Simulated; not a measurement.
# TiAl₃: a line through an energy map, part 2 of 2

One line of a two-coordinate grid on TiAl3 (I4/mmm, No. 139; 4 atoms in the cell): volume per atom is varied, at c/a of the conventional cell = 2.242.

DFT PBE, scalar-relativistic, plane waves, PAW. Earlier steps stand in the parts before.

## 8. The run at (17.64 Å³, 2.242)

The input, input.yaml:

```yaml
crystal:
  lattice:
    - [-1.9886392491, 1.9886392491, 4.4592667328]
    - [1.9886392491, -1.9886392491, 4.4592667328]
    - [1.9886392491, 1.9886392491, -4.4592667328]
  atoms:
    - { symbol: Ti, position: [0.0, 0.0, 0.0] }
    - { symbol: Al, position: [0.5, 0.5, 0.0] }
    - { symbol: Al, position: [0.75, 0.25, 0.5] }
    - { symbol: Al, position: [0.25, 0.75, 0.5] }
basis:
  ecutwfc: 520.0
kpoints:
  mp_grid: { grid: [16, 16, 16] }
hamiltonian:
  xc: pbe
  pseudopotentials: { kind: paw, paw: { folder: soft_1 } }
scf:
  occupations: { method: gaussian, width: 0.15 }
output:
  forces: true
  stress: true
  eigenvalues: true
```

On the command line:

```
> dft run input.yaml --threads 2 --pin off --max-ram 4096MiB --backend cpu --events-out ev --progress --plain --runs-dir out
```

Standard output (excerpt; [...] marks lines left out):

```text
Warning: RAYON_NUM_THREADS=2 ignored (pool sized by the plan → 2); use --threads N
[...]
Pseudopotentials: kind: paw
Pseudopotential: Ti, paw, valence charge 12, recommended cutoff 420 eV (normal), <dir>
Pseudopotential: Al, paw, valence charge 3, recommended cutoff 420 eV (normal), <dir>
Functional definition: PBE
[...]
Crystal: 4 atoms, lattice volume = 70.540 Å³
Basis set: ecut = 520 eV, 1913 PW (Γ), exchange–correlation on 80×80×80 points (8 copies of the dense FFT grid, shifted against one another)
Bands: 15, of which v1, the nominal top of the filled ones, is band 11 counted from 1 (10 counted from 0)
Symmetry: 16 space group operations
Space group: I4/mmm (ITA 139), of the structure as read, at distance tolerance 4.1e-5 Å
k-points: 349 of 4096
[...]
SCF iter   1: F=—  HF=-4113.808764 eV  |F-HF|=—  |Δ(HF+E_count)|=         —  Δρ=2.71e-2  dr2=6.05e-1  ethr=3.10e-3  ⟨swp⟩=5.1  Hψ=26575  notcnv=0
[...]
SCF converged after 7 iterations
Free energy (F): -4113.575857 eV
[...]
E sigma→0 (E₀):  -4113.565044 eV
Entropy (-TS):   -0.021625 eV (-5.406 meV/atom)
Fermi energy:    8.357621 eV
[...]
--- Forces (eV/Å), atoms counted from 1 ---
  atom   1  Ti    -0.00000000     0.00000000     0.00000000
  atom   2  Al    -0.00000000     0.00000000    -0.00000000
  atom   3  Al     0.00000000     0.00000000     0.00000000
  atom   4  Al     0.00000000     0.00000000     0.00000000
[...]
--- Stress (GPa, compression-positive) ---
       -8.842423       0.000000      -0.000000
        0.000000      -8.842423       0.000000
        0.000000       0.000000      -8.401151
  P = ⅓ Tr σ = -8.6953 GPa (-86.953 kbar)
--- Band table (eV; the first three rows and the last of 349) ---
  k-point 0: bands = ["-48.4025", "-24.6957", "-24.6957", "-24.6222", "-1.1450", "5.5659", "5.8985", "7.1696", "7.2475", "7.2475", "9.0831", "9.8839", "9.8839", "10.0781", "10.5731"]
[...]
```

Run time: 34 s. Hardware: 2 threads of Arm Neoverse N1, shared host; peak memory 0.69 GiB.

That is 50 meV/atom from the zero.

## 9. The run at (18.48 Å³, 2.242)

Changes to input.yaml since step 8:

```diff
@@ -2,5 +2,5 @@
   lattice:
-    - [-1.9886392491, 1.9886392491, 4.4592667328]
-    - [1.9886392491, -1.9886392491, 4.4592667328]
-    - [1.9886392491, 1.9886392491, -4.4592667328]
+    - [-2.0200897747, 2.0200897747, 4.5297904753]
+    - [2.0200897747, -2.0200897747, 4.5297904753]
+    - [2.0200897747, 2.0200897747, -4.5297904753]
   atoms:
```

On the command line:

```
> dft run input.yaml --threads 2 --pin off --max-ram 4096MiB --backend cpu --events-out ev --progress --plain --runs-dir out
```

Standard output (excerpt; [...] marks lines left out):

```text
Warning: RAYON_NUM_THREADS=2 ignored (pool sized by the plan → 2); use --threads N
[...]
[... 4 set-up lines as earlier in the session ...]
[...]
Crystal: 4 atoms, lattice volume = 73.940 Å³
Basis set: ecut = 520 eV, 1985 PW (Γ), exchange–correlation on 80×80×80 points (8 copies of the dense FFT grid, shifted against one another)
Bands: 15, of which v1, the nominal top of the filled ones, is band 11 counted from 1 (10 counted from 0)
[... 1 set-up line as earlier in the session ...]
Space group: I4/mmm (ITA 139), of the structure as read, at distance tolerance 4.2e-5 Å
k-points: 349 of 4096
[...]
SCF iter   1: F=—  HF=-4113.578026 eV  |F-HF|=—  |Δ(HF+E_count)|=         —  Δρ=2.63e-2  dr2=6.00e-1  ethr=3.10e-3  ⟨swp⟩=5.2  Hψ=26502  notcnv=0
[...]
SCF iter   7: F=-4113.359847 eV  HF=-4113.359847 eV  |F-HF|=1.17e-9  |Δ(HF+E_count)|=   1.12e-8  Δρ=2.46e-6  dr2=3.87e-9  ethr=4.76e-10  ⟨swp⟩=3.8  Hψ=16082  notcnv=0
[...]
SCF converged after 7 iterations
Free energy (F): -4113.359847 eV
[...]
E sigma→0 (E₀):  -4113.348478 eV
Entropy (-TS):   -0.022738 eV (-5.684 meV/atom)
Fermi energy:    7.871329 eV
[...]
--- Forces (eV/Å), atoms counted from 1 ---
  atom   1  Ti    -0.00000000     0.00000000     0.00000000
  atom   2  Al    -0.00000000     0.00000000     0.00000000
  atom   3  Al     0.00000000    -0.00000000     0.00000000
  atom   4  Al    -0.00000000    -0.00000000     0.00000000
[...]
--- Stress (GPa, compression-positive) ---
      -11.746062       0.000000       0.000000
        0.000000     -11.746062       0.000000
        0.000000       0.000000     -11.092070
  P = ⅓ Tr σ = -11.5281 GPa (-115.281 kbar)
--- Band table (eV; the first three rows and the last of 349) ---
  k-point 0: bands = ["-49.0105", "-25.2940", "-25.2940", "-25.2219", "-1.3920", "5.1070", "5.4898", "6.7644", "6.8094", "6.8094", "8.5552", "9.3141", "9.3264", "9.3264", "10.0878"]
[...]
```

Wall time 27 s (2 threads of Arm Neoverse N1, shared host); peak memory 0.7 GiB.

Energy on the map's scale: 104 meV/atom.

## 10. What came out

This closing draws on all 2 parts.

```
volume per atom (Å³)  step  energy (meV/atom)  slope (meV/atom per Å³)  pressure (GPa)
               13.39     3                180                     −163            26.1
               14.24     4                 72                      −93            15.0
               15.09     –                 16                      −40             6.5
               15.94     –                  0                        0             0.0
               16.79     5                 14                       31            −4.9
               17.64     8                 50                       54            −8.7
               18.48     9                104                       72           −11.5
```

Energies count from the relaxed crystal. Rows without a step come from runs not printed here or follow by symmetry. Slopes come from the forces (and the stress, where the cell changes), not from differences of energies.

```
                                                   run  outcome
step 6, run with an altered structure (against step 5)  refused
```

In words: Of the points computed the energy is lowest at 15.94 Å³, 0 meV/atom from the zero. A fit to energies and slopes at the lowest point and its two neighbours puts the minimum at 15.935 Å³, with a curvature of about 41 meV/atom per (Å³)². V·d²E/dV² there is about 110 GPa, a bulk modulus under this line's constraint. The well is lopsided: two grid steps out, the energy rises by 72 meV/atom towards smaller values and 50 meV/atom towards larger ones. The highest point computed, at 13.39 Å³, lies 180 meV/atom above the lowest. This is one cut through a surface in two coordinates; it holds the lowest point sampled, which need not be a minimum.
